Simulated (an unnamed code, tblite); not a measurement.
# The cluster W₃O₅: which spin state is lowest, part 2 of 3

Is the singlet the ground state of the cluster W₃O₅? Other spin states are computed and compared level by level.

unnamed code, Gaussian basis; as each input shows. Earlier steps stand in the parts before.

### Step 17. Relaxing the quintet

Input file in.yaml:

```yaml
crystal:
  periodic: [false, false, false]
  atoms:
    - {symbol: W, position_ang: [0.124315, 1.290720, 0.466069]}
    - {symbol: W, position_ang: [-0.541605, -1.006651, 1.265247]}
    - {symbol: W, position_ang: [0.250128, -0.766685, -1.117111]}
    - {symbol: O, position_ang: [0.371475, 0.304262, 2.225254]}
    - {symbol: O, position_ang: [1.352936, 0.824108, -0.963291]}
    - {symbol: O, position_ang: [-0.939839, -0.869410, -2.354219]}
    - {symbol: O, position_ang: [-1.140988, 2.418481, 0.175870]}
    - {symbol: O, position_ang: [0.523589, -2.194836, 0.302181]}
basis:
  gaussian: {orbitals: def2-SVP}
magnetization: {spin_polarized: true, initial_magnetization: 4}
hamiltonian: {xc: r2scan, dispersion: d4}
scf: {lower_state_search: "off"}
output: {orbitals: {seedname: orbitals}}
relax: {f_tol: 0.02, max_steps: 100}
```

On the command line:

```console
$ dft run in.yaml --threads 4 --pin off --events-out ev --progress --plain --max-ram 4787MiB
```

Log:

```text
Functional definition: r2SCAN
  name "r2SCAN"
  cite "Furness, Kaplan, Ning, Perdew & Sun, J. Phys. Chem. Lett. 11, 8208 (2020) doi:10.1021/acs.jpclett.0c02405"
  cite "Furness, Kaplan, Ning, Perdew & Sun, J. Phys. Chem. Lett. 11, 9248 (2020) doi:10.1021/acs.jpclett.0c03077"
  parent r2scan
  parameter k0 = 0.174
  parameter k1 = 0.065
  parameter a1 = 4.9479
  exchange = r2scan_x(k0 = k0, k1 = k1, a1 = a1)
  correlation = r2scan_c
these checks for a lower state are left out or cut short: stability, starts, cluster_reference, orbital_swaps, neighbouring_geometries, increment
1636 factors; their error is unknown
mean field evaluation 1: about -15681.8671 eV, gradient 8.2e1 eV
mean field evaluation 2: about -15195.1343 eV, gradient 3.1e2 eV
mean field evaluation 4: about -15659.5193 eV, gradient 9.3e1 eV
mean field evaluation 8: about -15707.1868 eV, gradient 4.8e0 eV
mean field evaluation 16: about -15707.2287 eV, gradient 2.1e-1 eV
mean field evaluation 32: about -15707.2289 eV, gradient 1.4e-3 eV
mean field -15707.22887480 eV, -577.2300144066 hartree, gradient 2.8e-6 eV, S^2 6.018827; 0 other end points of the search recorded, 0 dependent functions left out
the calculation of the forces begins
reference -15707.22891607 eV, -577.2300159234 hartree; 43, 39 occupied and 123, 127 virtual orbitals, 1636 factors
relax step   1: F+E_penalty+E_count = -15707.32051090 eV  Δ(F+E_penalty+E_count) = +0.000e0 eV  max|allowed force component| = 4.159e0 eV/Å  Δτ_max = 0.0000 Å  (47 SCF iters, accepted)
these checks for a lower state are left out or cut short: stability, starts, cluster_reference, orbital_swaps, neighbouring_geometries, increment
1636 factors; their error is unknown
mean field evaluation 64: about -15708.1803 eV, gradient 2.0e-5 eV
mean field -15708.18025285 eV, -577.2649769054 hartree, gradient 2.7e-6 eV, S^2 6.044357; 0 other end points of the search recorded, 0 dependent functions left out
the calculation of the forces begins
reference -15708.18029340 eV, -577.2649783954 hartree; 43, 39 occupied and 123, 127 virtual orbitals, 1636 factors
relax step   2: F+E_penalty+E_count = -15708.27211713 eV  Δ(F+E_penalty+E_count) = -9.516e-1 eV  max|allowed force component| = 9.583e-1 eV/Å  Δτ_max = 0.1949 Å  (43 SCF iters, accepted)
these checks for a lower state are left out or cut short: stability, starts, cluster_reference, orbital_swaps, neighbouring_geometries, increment
1636 factors; their error is unknown
mean field -15708.32862334 eV, -577.2704294202 hartree, gradient 2.2e-6 eV, S^2 6.040354; 0 other end points of the search recorded, 0 dependent functions left out
the calculation of the forces begins
reference -15708.32866445 eV, -577.2704309311 hartree; 43, 39 occupied and 123, 127 virtual orbitals, 1636 factors
relax step   3: F+E_penalty+E_count = -15708.41949571 eV  Δ(F+E_penalty+E_count) = -1.474e-1 eV  max|allowed force component| = 8.253e-1 eV/Å  Δτ_max = 0.1950 Å  (41 SCF iters, accepted)
these checks for a lower state are left out or cut short: stability, starts, cluster_reference, orbital_swaps, neighbouring_geometries, increment
1636 factors; their error is unknown
mean field -15708.38999298 eV, -577.2726847129 hartree, gradient 2.9e-6 eV, S^2 6.045008; 0 other end points of the search recorded, 0 dependent functions left out
the calculation of the forces begins
reference -15708.39003424 eV, -577.2726862291 hartree; 43, 39 occupied and 123, 127 virtual orbitals, 1636 factors
relax step   4: F+E_penalty+E_count = -15708.48041626 eV  Δ(F+E_penalty+E_count) = -6.092e-2 eV  max|allowed force component| = 9.250e-1 eV/Å  Δτ_max = 0.1201 Å  (40 SCF iters, accepted)
these checks for a lower state are left out or cut short: stability, starts, cluster_reference, orbital_swaps, neighbouring_geometries, increment
1636 factors; their error is unknown
mean field -15708.45044433 eV, -577.2749062591 hartree, gradient 6.5e-6 eV, S^2 6.053146; 0 other end points of the search recorded, 0 dependent functions left out
the calculation of the forces begins
reference -15708.45048544 eV, -577.2749077699 hartree; 43, 39 occupied and 123, 127 virtual orbitals, 1636 factors
relax step   5: F+E_penalty+E_count = -15708.54119772 eV  Δ(F+E_penalty+E_count) = -6.078e-2 eV  max|allowed force component| = 6.181e-1 eV/Å  Δτ_max = 0.0736 Å  (38 SCF iters, accepted)
these checks for a lower state are left out or cut short: stability, starts, cluster_reference, orbital_swaps, neighbouring_geometries, increment
1636 factors; their error is unknown
mean field evaluation 96: about -15708.5118 eV, gradient 1.8e1 eV
mean field -15708.46463441 eV, -577.2754277346 hartree, gradient 2.2e-6 eV, S^2 6.052258; 0 other end points of the search recorded, 0 dependent functions left out
the calculation of the forces begins
reference -15708.46467556 eV, -577.2754292472 hartree; 43, 39 occupied and 123, 127 virtual orbitals, 1636 factors
relax step   6: F+E_penalty+E_count = -15708.55524308 eV  Δ(F+E_penalty+E_count) = -1.405e-2 eV  max|allowed force component| = 1.088e-1 eV/Å  Δτ_max = 0.0316 Å  (35 SCF iters, accepted)
these checks for a lower state are left out or cut short: stability, starts, cluster_reference, orbital_swaps, neighbouring_geometries, increment
1636 factors; their error is unknown
mean field -15708.46512867 eV, -577.2754458985 hartree, gradient 2.1e-6 eV, S^2 6.051180; 0 other end points of the search recorded, 0 dependent functions left out
the calculation of the forces begins
reference -15708.46516994 eV, -577.2754474153 hartree; 43, 39 occupied and 123, 127 virtual orbitals, 1636 factors
relax step   7: F+E_penalty+E_count = -15708.55560910 eV  Δ(F+E_penalty+E_count) = -3.660e-4 eV  max|allowed force component| = 1.395e-1 eV/Å  Δτ_max = 0.0280 Å  (36 SCF iters, accepted)
these checks for a lower state are left out or cut short: stability, starts, cluster_reference, orbital_swaps, neighbouring_geometries, increment
1636 factors; their error is unknown
mean field -15708.46499454 eV, -577.2754409695 hartree, gradient 2.1e-6 eV, S^2 6.052227; 0 other end points of the search recorded, 0 dependent functions left out
the calculation of the forces begins
reference -15708.46503578 eV, -577.2754424849 hartree; 43, 39 occupied and 123, 127 virtual orbitals, 1636 factors
relax step   8: F+E_penalty+E_count = -15708.55548586 eV  Δ(F+E_penalty+E_count) = +1.232e-4 eV  max|allowed force component| = 1.496e-1 eV/Å  Δτ_max = 0.0185 Å  (33 SCF iters, rejected (line search))
these checks for a lower state are left out or cut short: stability, starts, cluster_reference, orbital_swaps, neighbouring_geometries, increment
1636 factors; their error is unknown
mean field evaluation 128: about -15708.4669 eV, gradient 1.4e-6 eV
mean field -15708.46687969 eV, -577.2755102472 hartree, gradient 2.2e-6 eV, S^2 6.051596; 0 other end points of the search recorded, 0 dependent functions left out
the calculation of the forces begins
reference -15708.46692092 eV, -577.2755117626 hartree; 43, 39 occupied and 123, 127 virtual orbitals, 1636 factors
relax step   9: F+E_penalty+E_count = -15708.55737648 eV  Δ(F+E_penalty+E_count) = -1.767e-3 eV  max|allowed force component| = 3.290e-2 eV/Å  Δτ_max = 0.0090 Å  (32 SCF iters, accepted)
these checks for a lower state are left out or cut short: stability, starts, cluster_reference, orbital_swaps, neighbouring_geometries, increment
1636 factors; their error is unknown
mean field -15708.46723039 eV, -577.2755231353 hartree, gradient 3.7e-6 eV, S^2 6.051957; 0 other end points of the search recorded, 0 dependent functions left out
the calculation of the forces begins
reference -15708.46727164 eV, -577.2755246514 hartree; 43, 39 occupied and 123, 127 virtual orbitals, 1636 factors
relax step  10: F+E_penalty+E_count = -15708.55765826 eV  Δ(F+E_penalty+E_count) = -2.818e-4 eV  max|allowed force component| = 1.044e-2 eV/Å  Δτ_max = 0.0148 Å  (30 SCF iters, accepted)
Total energy: -15708.55769952 eV, -577.2788478144 hartree
Atom 0 at     0.209809     1.477190     0.581957 Å, force    -0.004813    -0.003364    -0.004862 eV/Å
Atom 1 at    -0.556980    -0.972895     1.220031 Å, force     0.001547     0.008143    -0.010438 eV/Å
Atom 2 at     0.356366    -0.919189    -1.262142 Å, force    -0.005643     0.005117     0.001852 eV/Å
Atom 3 at     0.277333     0.406154     2.224603 Å, force     0.001082    -0.004055    -0.006924 eV/Å
Atom 4 at     1.088350     0.853323    -1.022452 Å, force    -0.002213    -0.005169     0.006868 eV/Å
Atom 5 at    -0.786606    -1.270484    -2.479707 Å, force     0.004575    -0.002279     0.006815 eV/Å
Atom 6 at    -1.026385     2.652903     0.539459 Å, force     0.004895    -0.005937     0.004295 eV/Å
Atom 7 at     0.438125    -2.227012     0.198250 Å, force     0.000571     0.007545     0.002394 eV/Å
Dipole moment:     0.241825    -0.291743     0.398194 e Å
Checks for a lower state left out: stability, starts, cluster_reference, orbital_swaps, neighbouring_geometries, increment
```

Run time: 38 s. Hardware: 4 threads of AMD EPYC 9R45, shared host.

Relaxation path:

```tsv
step	energy from step 1 (eV)	largest force component (eV/Å)
1	0.0000	4.1592
2	-0.9516	0.9583
3	-1.0990	0.8253
4	-1.1599	0.9250
5	-1.2207	0.6181
6	-1.2347	0.1088
7	-1.2351	0.1395
8	-1.2350	0.1496
9	-1.2369	0.0329
10	-1.2371	0.0104
```

Distances of close pairs at the start and the end, largest changes first:

```tsv
bond	before (Å)	after (Å)	change (Å)
W1–W3	2.599	3.027	+0.428
W2–W3	2.522	2.645	+0.124
W1–W2	2.522	2.645	+0.123
W3–O8	2.032	1.962	-0.070
W1–O4	2.032	1.962	-0.070
W2–O4	1.864	1.899	+0.035
W2–O8	1.864	1.899	+0.035
W1–O7	1.720	1.707	-0.013
```

### Step 18. Quintet, first pass, PBE-D4/def2-SVP

Input file in.yaml:

```yaml
crystal:
  periodic: [false, false, false]
  atoms:
    - {symbol: W, position_ang: [0.209809, 1.477190, 0.581957]}
    - {symbol: W, position_ang: [-0.556980, -0.972895, 1.220031]}
    - {symbol: W, position_ang: [0.356366, -0.919189, -1.262142]}
    - {symbol: O, position_ang: [0.277333, 0.406154, 2.224603]}
    - {symbol: O, position_ang: [1.088350, 0.853323, -1.022452]}
    - {symbol: O, position_ang: [-0.786606, -1.270484, -2.479707]}
    - {symbol: O, position_ang: [-1.026385, 2.652903, 0.539459]}
    - {symbol: O, position_ang: [0.438125, -2.227012, 0.198250]}
basis:
  gaussian: {orbitals: def2-SVP, initial_orbitals: start.molden}
magnetization: {spin_polarized: true, initial_magnetization: 4}
hamiltonian: {xc: pbe, dispersion: d4}
output: {orbitals: {seedname: orbitals}}
```

Same command.

Log, shortened:

```text
Functional definition: PBE
  name "PBE"
  cite "Perdew, Burke & Ernzerhof, Phys. Rev. Lett. 77, 3865 (1996) doi:10.1103/PhysRevLett.77.3865"
  parent pbe
[...]
1636 factors; their error is unknown
[...]
mean field -15704.10763526 eV, -577.1153109694 hartree, gradient 3.4e-5 eV, S^2 6.018426; 5 other end points of the search recorded, 0 dependent functions left out
reference -15704.10769744 eV, -577.1153132544 hartree; 43, 39 occupied and 123, 127 virtual orbitals, 1636 factors
Total energy: -15704.52794636 eV, -577.1307571173 hartree
```

Run time: 9 s. Hardware: 4 threads of AMD EPYC 9R45, shared host; peak memory 0.63 GiB.

Report: HOMO -4.81 eV, LUMO -4.84 eV (over both spins; with the spin held, an empty level of the minority spin lies below the top filled one); ⟨S²⟩ 6.018 (pure: 6.00).

### Step 19. Quintet, GFN1-xTB

Tight binding, by tblite at 300 K electronic temperature and without a spin-polarisation term:

```python
tblite.interface.Calculator('GFN1-xTB', numbers, positions, charge=0, uhf=4).singlepoint()
```

Energy -827.8538 eV.

### Step 20. Quintet, GFN2-xTB

Tight binding, by tblite at 300 K electronic temperature and without a spin-polarisation term:

```python
tblite.interface.Calculator('GFN2-xTB', numbers, positions, charge=0, uhf=4).singlepoint()
```

Energy -752.3064 eV.

### Step 21. Quintet, PBE0-D4/def2-TZVP

Changes to in.yaml since step 18:

```diff
@@ -12,5 +12,6 @@
 basis:
-  gaussian: {orbitals: def2-SVP, initial_orbitals: start.molden}
+  gaussian: {orbitals: def2-TZVP, initial_orbitals: start.molden}
 magnetization: {spin_polarized: true, initial_magnetization: 4}
-hamiltonian: {xc: pbe, dispersion: d4}
+hamiltonian: {xc: pbe0, dispersion: d4}
+scf: {omitted_lower_state_checks: [starts]}
 output: {orbitals: {seedname: orbitals}}
```

Same command.

Log, shortened:

```text
Functional definition: PBE0
  name "PBE0"
  cite "Adamo & Barone, J. Chem. Phys. 110, 6158 (1999) doi:10.1063/1.478522"
  cite "Perdew, Burke & Ernzerhof, Phys. Rev. Lett. 77, 3865 (1996) doi:10.1103/PhysRevLett.77.3865"
  parent pbe
[...]
1955 factors; their error is unknown
[...]
mean field -15711.54040411 eV, -577.3884601866 hartree, gradient 2.1e-5 eV, S^2 6.049130; 0 other end points of the search recorded, 0 dependent functions left out
reference -15711.54044941 eV, -577.3884618513 hartree; 43, 39 occupied and 232, 236 virtual orbitals, 1955 factors
Total energy: -15711.90394698 eV, -577.4018201406 hartree
Checks for a lower state left out: starts
```

It took 12 s on 4 threads of AMD EPYC 9R45, shared host; peak memory 1.3 GiB.

HOMO -6.01 eV, LUMO -3.82 eV (over both spins); ⟨S²⟩ 6.049 (pure: 6.00).

### Step 22. Quintet, PBE-D4/def2-TZVP

Changes to in.yaml since step 21:

```diff
@@ -14,3 +14,3 @@
 magnetization: {spin_polarized: true, initial_magnetization: 4}
-hamiltonian: {xc: pbe0, dispersion: d4}
+hamiltonian: {xc: pbe, dispersion: d4}
 scf: {omitted_lower_state_checks: [starts]}
```

Launched as before.

Log, shortened:

```text
Functional definition: PBE
  name "PBE"
  cite "Perdew, Burke & Ernzerhof, Phys. Rev. Lett. 77, 3865 (1996) doi:10.1103/PhysRevLett.77.3865"
  parent pbe
[...]
1727 factors; their error is unknown
[...]
mean field -15717.74989210 eV, -577.6166546610 hartree, gradient 1.1e-5 eV, S^2 6.019932; 0 other end points of the search recorded, 0 dependent functions left out
reference -15717.74995360 eV, -577.6166569211 hartree; 43, 39 occupied and 232, 236 virtual orbitals, 1727 factors
Total energy: -15718.17020251 eV, -577.6321007840 hartree
Checks for a lower state left out: starts
```

Run time: 3.8 s. Hardware: 4 threads of AMD EPYC 9R45, shared host.

From the report: HOMO -4.77 eV, LUMO -4.76 eV (over both spins); ⟨S²⟩ 6.020 (pure: 6.00).

### Step 23. Quintet, r2SCAN-D4/def2-TZVP

Changes to in.yaml since step 22:

```diff
@@ -14,3 +14,3 @@
 magnetization: {spin_polarized: true, initial_magnetization: 4}
-hamiltonian: {xc: pbe, dispersion: d4}
+hamiltonian: {xc: r2scan, dispersion: d4}
 scf: {omitted_lower_state_checks: [starts]}
```

The command is unchanged.

Log, shortened:

```text
Functional definition: r2SCAN
  name "r2SCAN"
  cite "Furness, Kaplan, Ning, Perdew & Sun, J. Phys. Chem. Lett. 11, 8208 (2020) doi:10.1021/acs.jpclett.0c02405"
  cite "Furness, Kaplan, Ning, Perdew & Sun, J. Phys. Chem. Lett. 11, 9248 (2020) doi:10.1021/acs.jpclett.0c03077"
  parent r2scan
[...]
1727 factors; their error is unknown
[...]
mean field -15722.52606147 eV, -577.7921756481 hartree, gradient 1.8e-5 eV, S^2 6.055078; 0 other end points of the search recorded, 0 dependent functions left out
reference -15722.52608551 eV, -577.7921765316 hartree; 43, 39 occupied and 232, 236 virtual orbitals, 1727 factors
Total energy: -15722.61651338 eV, -577.7954996945 hartree
Checks for a lower state left out: starts
```

Run time: 9.5 s. Hardware: 4 threads of AMD EPYC 9R45, shared host; peak memory 0.72 GiB.

HOMO -5.15 eV, LUMO -4.51 eV (over both spins); ⟨S²⟩ 6.055 (pure: 6.00).

### Step 24. Quintet, B97M-V/def2-TZVP

Changes to in.yaml since step 23:

```diff
@@ -14,3 +14,3 @@
 magnetization: {spin_polarized: true, initial_magnetization: 4}
-hamiltonian: {xc: r2scan, dispersion: d4}
+hamiltonian: {xc: {name: B97M-V}}
 scf: {omitted_lower_state_checks: [starts]}
```

The command is unchanged.

Log, shortened:

```text
Functional definition: B97M-V
  name "B97M-V"
  cite "Mardirossian & Head-Gordon, J. Chem. Phys. 142, 074111 (2015) doi:10.1063/1.4907719"
  cite "Becke, J. Chem. Phys. 107, 8554 (1997) doi:10.1063/1.475007"
  cite "Vydrov & Van Voorhis, J. Chem. Phys. 133, 244103 (2010) doi:10.1063/1.3521275"
  # Of w^i u^j: cxij and so on, Table III.
[...]
  gx(w, u) = cx00 + cx01*u + cx02*u^2 + (cx10 + cx11*u)*w
[...]
      + integral(e_c_pw_mod_opposite_spin*gos(b97_w_opposite, b97_u_opposite)) + vv10(b, c)
[...]
1727 factors; their error is unknown
[...]
mean field -15720.27329937 eV, -577.7093881677 hartree, gradient 1.5e-5 eV, S^2 6.052170; 0 other end points of the search recorded, 0 dependent functions left out
reference -15720.27338772 eV, -577.7093914147 hartree; 43, 39 occupied and 232, 236 virtual orbitals, 1727 factors
Total energy: -15720.27338772 eV, -577.7093914147 hartree
Checks for a lower state left out: starts
```

Run time: 13 s. Hardware: 4 threads of AMD EPYC 9R45, shared host; peak memory 1 GiB.

From the report: HOMO -4.96 eV, LUMO -4.50 eV (over both spins); ⟨S²⟩ 6.052 (pure: 6.00).

### Step 25. Quintet, LDA/def2-TZVP

Changes to in.yaml since step 24:

```diff
@@ -14,3 +14,3 @@
 magnetization: {spin_polarized: true, initial_magnetization: 4}
-hamiltonian: {xc: {name: B97M-V}}
+hamiltonian: {xc: lda}
 scf: {omitted_lower_state_checks: [starts]}
```

The command is unchanged.

Log, shortened:

```text
Functional definition: SPW92
  name "SPW92"
  cite "Dirac, Proc. Camb. Phil. Soc. 26, 376 (1930) doi:10.1017/S0305004100016108"
  cite "Slater, Phys. Rev. 81, 385 (1951) doi:10.1103/PhysRev.81.385"
  cite "Perdew & Wang, Phys. Rev. B 45, 13244 (1992) doi:10.1103/PhysRevB.45.13244"
[...]
1727 factors; their error is unknown
[...]
mean field -15644.46537696 eV, -574.9234984038 hartree, gradient 3.2e-5 eV, S^2 6.011558; 0 other end points of the search recorded, 0 dependent functions left out
reference -15644.46543199 eV, -574.9235004262 hartree; 43, 39 occupied and 232, 236 virtual orbitals, 1727 factors
Total energy: -15644.46543199 eV, -574.9235004262 hartree
Checks for a lower state left out: starts
```

Wall time 2.5 s (4 threads of AMD EPYC 9R45, shared host).

From the report: HOMO -4.86 eV, LUMO -5.22 eV (over both spins; with the spin held, an empty level of the minority spin lies below the top filled one); ⟨S²⟩ 6.012 (pure: 6.00).

### Step 26. Quintet, LC-ωPBE(0.10)/def2-SVP

Changes to in.yaml since step 25:

```diff
@@ -12,5 +12,5 @@
 basis:
-  gaussian: {orbitals: def2-TZVP, initial_orbitals: start.molden}
+  gaussian: {orbitals: def2-SVP, initial_orbitals: start.molden}
 magnetization: {spin_polarized: true, initial_magnetization: 4}
-hamiltonian: {xc: lda}
+hamiltonian: {xc: {name: LC-wPBE, parameters: {omega: 0.1/bohr}}}
 scf: {omitted_lower_state_checks: [starts]}
```

Same command.

Log, shortened:

```text
Functional definition: LC-wPBE
  name "LC-wPBE"
  cite "Vydrov & Scuseria, J. Chem. Phys. 125, 234109 (2006) doi:10.1063/1.2409292"
  cite "Heyd & Scuseria, J. Chem. Phys. 120, 7274 (2004) doi:10.1063/1.1668634"
  cite "Ernzerhof & Perdew, J. Chem. Phys. 109, 3313 (1998) doi:10.1063/1.476928"
  cite "Perdew, Burke & Ernzerhof, Phys. Rev. Lett. 77, 3865 (1996) doi:10.1103/PhysRevLett.77.3865"
  parent pbe
[...]
  with omega = 0.1/bohr from the input
[...]
1636 factors; their error is unknown
105 factors; integrals over basis functions are off by at most 7.9e-7 eV
[...]
mean field -15705.68331990 eV, -577.1732163120 hartree, gradient 3.1e-5 eV, S^2 6.020271; 0 other end points of the search recorded, 0 dependent functions left out
reference -15705.68332008 eV, -577.1732163185 hartree; 43, 39 occupied and 123, 127 virtual orbitals, 1636 factors
Total energy: -15705.68332008 eV, -577.1732163185 hartree
Checks for a lower state left out: starts
```

It took 4.9 s on 4 threads of AMD EPYC 9R45, shared host.

Report: HOMO -6.24 eV, LUMO -3.44 eV (over both spins); ⟨S²⟩ 6.020 (pure: 6.00).

### Step 27. Quintet, LC-ωPBE(0.15)/def2-SVP

Changes to in.yaml since step 26:

```diff
@@ -14,3 +14,3 @@
 magnetization: {spin_polarized: true, initial_magnetization: 4}
-hamiltonian: {xc: {name: LC-wPBE, parameters: {omega: 0.1/bohr}}}
+hamiltonian: {xc: {name: LC-wPBE, parameters: {omega: 0.15/bohr}}}
 scf: {omitted_lower_state_checks: [starts]}
```

The command is unchanged.

Log, shortened:

```text
Functional definition: LC-wPBE
  name "LC-wPBE"
  cite "Vydrov & Scuseria, J. Chem. Phys. 125, 234109 (2006) doi:10.1063/1.2409292"
  cite "Heyd & Scuseria, J. Chem. Phys. 120, 7274 (2004) doi:10.1063/1.1668634"
  cite "Ernzerhof & Perdew, J. Chem. Phys. 109, 3313 (1998) doi:10.1063/1.476928"
  cite "Perdew, Burke & Ernzerhof, Phys. Rev. Lett. 77, 3865 (1996) doi:10.1103/PhysRevLett.77.3865"
  parent pbe
[...]
  with omega = 0.15/bohr from the input
[...]
1636 factors; their error is unknown
164 factors; integrals over basis functions are off by at most 3.7e-6 eV
[...]
mean field -15705.61969436 eV, -577.1708781163 hartree, gradient 2.7e-5 eV, S^2 6.025623; 0 other end points of the search recorded, 0 dependent functions left out
reference -15705.61969443 eV, -577.1708781189 hartree; 43, 39 occupied and 123, 127 virtual orbitals, 1636 factors
Total energy: -15705.61969443 eV, -577.1708781189 hartree
Checks for a lower state left out: starts
```

Run time: 3.6 s. Hardware: 4 threads of AMD EPYC 9R45, shared host.

HOMO -6.82 eV, LUMO -2.87 eV (over both spins); ⟨S²⟩ 6.026 (pure: 6.00).

(Part 2 of 3 ends here.)
